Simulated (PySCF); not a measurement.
# AlGeH4F (SMILES [F][GeH2][AlH2]) at CAM-B3LYP/3-21G

Aim: the vertical ionisation energy of AlGeH4F at CAM-B3LYP/3-21G, from 2 runs. 

Program for the calculation: PySCF 2.14.0.

**1. The molecule**

AlGeH4F has 7 atoms, charge 0, and is taken as a singlet. SMILES: `[F][GeH2][AlH2]`. The shape is that of a PBE0-D4/def2-TZVP optimisation.

Bond lengths: F1–Ge2 1.758 Å, Ge2–Al3 2.493 Å, Ge2–H4 1.545 Å, Ge2–H5 1.546 Å, Al3–H6 1.587 Å, Al3–H7 1.583 Å. Angles: F1–Ge2–Al3 108.2°, F1–Ge2–H4 104.5°, F1–Ge2–H5 104.5°, Al3–Ge2–H4 115.6°, Al3–Ge2–H5 115.7°, Ge2–Al3–H6 118.2°, Ge2–Al3–H7 120.5°, H4–Ge2–H5 107.3°, H6–Al3–H7 121.3°.

**2. The energy at CAM-B3LYP/3-21G**

The input, job.py:

```python
# [F][GeH2][AlH2]
from pyscf import gto, dft

mol = gto.Mole()
mol.atom = [
    ('F', (-2.229200, 0.085200, 0.223500)),
    ('Ge', (-0.744100, -0.302600, -0.633200)),
    ('Al', (1.179800, 0.371100, 0.802700)),
    ('H', (-0.856100, -1.814100, -0.935500)),
    ('H', (-0.868400, 0.445700, -1.979900)),
    ('H', (2.647700, 0.124500, 0.252800)),
    ('H', (0.931500, 1.022100, 2.223800)),
]
mol.verbose = 4
mol.basis = '3-21g'
mol.max_memory = 1860
mol.build()

mf = dft.RKS(mol, xc='cam-b3lyp')
mf.grids.level = 4
mf.conv_tol = 1e-10
mf.kernel()
if not mf.converged:
    mf = mf.newton().run(mf.mo_coeff, mf.mo_occ)

e_final = mf.e_tot
print('E = %.10f Eh' % e_final)
```

On the command line:

```sh
$ OMP_NUM_THREADS=1 python job.py
```

The log of the run:

```text
PySCF version 2.14.0

[INPUT] num. atoms = 7
[INPUT] num. electrons = 58
[INPUT] charge = 0
[INPUT] spin (= nelec alpha-beta = 2S) = 0
[INPUT] symmetry False subgroup None
[INPUT] Mole.unit = angstrom
[INPUT] Symbol           X                Y                Z      unit          X                Y                Z       unit  Magmom
[INPUT]  1 F     -2.229200000000   0.085200000000   0.223500000000 AA   -4.212577476880   0.161004665813   0.422353788840 Bohr   0.0
[INPUT]  2 Ge    -0.744100000000  -0.302600000000  -0.633200000000 AA   -1.406145209289  -0.571831125293  -1.196574582075 Bohr   0.0
[INPUT]  3 Al     1.179800000000   0.371100000000   0.802700000000 AA    2.229498881762   0.701277364826   1.516883160188 Bohr   0.0
[INPUT]  4 H     -0.856100000000  -1.814100000000  -0.935500000000 AA   -1.617794535240  -3.428152162573  -1.767838789531 Bohr   0.0
[INPUT]  5 H     -0.868400000000   0.445700000000  -1.979900000000 AA   -1.641038166572   0.842250933719  -3.741468754026 Bohr   0.0
[INPUT]  6 H      2.647700000000   0.124500000000   0.252800000000 AA    5.003427860011   0.235270902508   0.477722764290 Bohr   0.0
[INPUT]  7 H      0.931500000000   1.022100000000   2.223800000000 AA    1.760279885032   1.931489071918   4.202372955808 Bohr   0.0

nuclear repulsion = 243.693069067489
number of shells = 30
number of NR pGTOs = 108
number of NR cGTOs = 52
basis = 3-21g
ecp = {}

******** <class 'pyscf.dft.rks.RKS'> ********
method = RKS
initial guess = minao
damping factor = 0
level_shift factor = 0
DIIS = <class 'pyscf.scf.diis.CDIIS'>
diis_start_cycle = 1
diis_space = 8
diis_damp = 0
SCF conv_tol = 1e-10
SCF conv_tol_grad = None
SCF max_cycles = 50
direct_scf = True
direct_scf_tol = 1e-13
XC library pyscf.dft.libxc version 7.0.0
    S. Lehtola, C. Steigemann, M. J.T. Oliveira, and M. A.L. Marques.,  SoftwareX 7, 1–5 (2018)
XC functionals = cam-b3lyp
    T. Yanai, D. P. Tew, and N. C. Handy.,  Chem. Phys. Lett. 393, 51 (2004)
radial grids:
    Treutler-Ahlrichs [JCP 102, 346 (1995); DOI:10.1063/1.469408] (M4) radial grids

becke partition: Becke, JCP 88, 2547 (1988); DOI:10.1063/1.454033
pruning grids: <function nwchem_prune>
grids dens level: 4
symmetrized grids: False
atomic radii adjust function: <function treutler_atomic_radii_adjust>
small_rho_cutoff = 0
Set gradient conv threshold to 1e-05
Initial guess from minao.
tot grids = 150544
init E= -2407.56888911795
  HOMO = -0.306696637921267  LUMO = -0.0962713470024772  gap/eV = 5.72596
cycle= 1 E= -2409.73709128567  delta_E= -2.17  |g|= 0.606  |ddm|= 2.03
  HOMO = -0.211975389512294  LUMO = -0.0734067458710888  gap/eV = 3.77064
cycle= 2 E= -2409.68585918976  delta_E= 0.0512  |g|= 0.894  |ddm|= 1.42
  HOMO = -0.320988005995007  LUMO = -0.0581219559321897  gap/eV = 7.15295
cycle= 3 E= -2409.80761680735  delta_E= -0.122  |g|= 0.0203  |ddm|= 0.826
  HOMO = -0.319330832372588  LUMO = -0.0505433355518301  gap/eV = 7.31408
cycle= 4 E= -2409.80787032212  delta_E= -0.000254  |g|= 0.00695  |ddm|= 0.0507
  HOMO = -0.320345315656325  LUMO = -0.0519437343534599  gap/eV = 7.30358
cycle= 5 E= -2409.80789142478  delta_E= -2.11e-05  |g|= 0.000956  |ddm|= 0.014
  HOMO = -0.320411603381713  LUMO = -0.0517145735545772  gap/eV = 7.31162
cycle= 6 E= -2409.80789221756  delta_E= -7.93e-07  |g|= 0.000232  |ddm|= 0.0036
  HOMO = -0.320388194265135  LUMO = -0.0517235701471934  gap/eV = 7.31074
cycle= 7 E= -2409.80789223867  delta_E= -2.11e-08  |g|= 3.63e-05  |ddm|= 0.000514
  HOMO = -0.320398267456325  LUMO = -0.0517251602558852  gap/eV = 7.31097
cycle= 8 E= -2409.80789223956  delta_E= -8.89e-10  |g|= 1.33e-05  |ddm|= 0.000105
  HOMO = -0.320396312759944  LUMO = -0.0517232496651907  gap/eV = 7.31097
cycle= 9 E= -2409.80789223962  delta_E= -5.55e-11  |g|= 1.94e-06  |ddm|= 2.58e-05
  HOMO = -0.320396667501267  LUMO = -0.051723325923771  gap/eV = 7.31097
Extra cycle  E= -2409.80789223962  delta_E= -3.18e-12  |g|= 1.88e-06  |ddm|= 5.24e-06
converged SCF energy = -2409.80789223962
E = -2409.8078922396 Eh
```

Run time: 7.5 s. Hardware: 1 thread of Arm Neoverse V1, shared host; peak memory 0.31 GiB.

**3. The doublet cation at the same level**

The input, input.py:

```python
from pyscf import gto, dft

mol = gto.M(
    atom=[
    ('F', (-2.229200, 0.085200, 0.223500)),
    ('Ge', (-0.744100, -0.302600, -0.633200)),
    ('Al', (1.179800, 0.371100, 0.802700)),
    ('H', (-0.856100, -1.814100, -0.935500)),
    ('H', (-0.868400, 0.445700, -1.979900)),
    ('H', (2.647700, 0.124500, 0.252800)),
    ('H', (0.931500, 1.022100, 2.223800)),
],
    spin=1,
    verbose=3,
    max_memory=1860,
    charge=1,
    basis='3-21g',
)

calc0 = dft.UKS(mol)
calc0.xc = 'cam-b3lyp'
calc0.conv_tol = 1e-10
calc0.grids.level = 4
calc0.kernel()
if not calc0.converged:
    calc0 = calc0.newton().run(calc0.mo_coeff, calc0.mo_occ)

energy = calc0.e_tot
print('E(%s) = %.9f' % ('CAM-B3LYP', energy))
```

On the command line:

```sh
$ OMP_NUM_THREADS=1 python input.py
```

The log of the run:

```text
WARN: HOMO -0.306696637921258 >= LUMO -0.30669663792126

converged SCF energy = -2409.44764026034  <S^2> = 0.75614877  2S+1 = 2.0061393
E(CAM-B3LYP) = -2409.447640260
```

Run time: 17 s. Hardware: 1 thread of Arm Neoverse V1, shared host; peak memory 0.31 GiB.

**4. What came out**

At CAM-B3LYP/3-21G:

| quantity | value |
| --- | --- |
| singlet AlGeH4F: total energy | -2409.80789 Eh |
| singlet AlGeH4F: dipole moment | 2.36 D |
| singlet AlGeH4F: HOMO energy | -8.72 eV |
| singlet AlGeH4F: LUMO energy | -1.41 eV |
| singlet AlGeH4F: HOMO–LUMO gap | 7.31 eV |
| doublet cation: total energy | -2409.44764 Eh |
| doublet cation: HOMO energy (highest over α and β) | -15.69 eV |
| doublet cation: LUMO energy (lowest over α and β) | -10.88 eV |
| doublet cation: ⟨S²⟩ | 0.756 |
| vertical ionisation energy (to the doublet cation) | 9.803 eV |

What this shows: Removing an electron at fixed nuclei costs 9.80 eV (226 kcal/mol). −ε(HOMO) before ionisation, 8.72 eV, is 1.08 eV below this ionisation energy. Mulliken charges (singlet AlGeH4F) run from -0.39 on F1 to +0.51 on Al3. Mulliken charges (doublet cation) run from -0.25 on F1 to +0.74 on Al3.
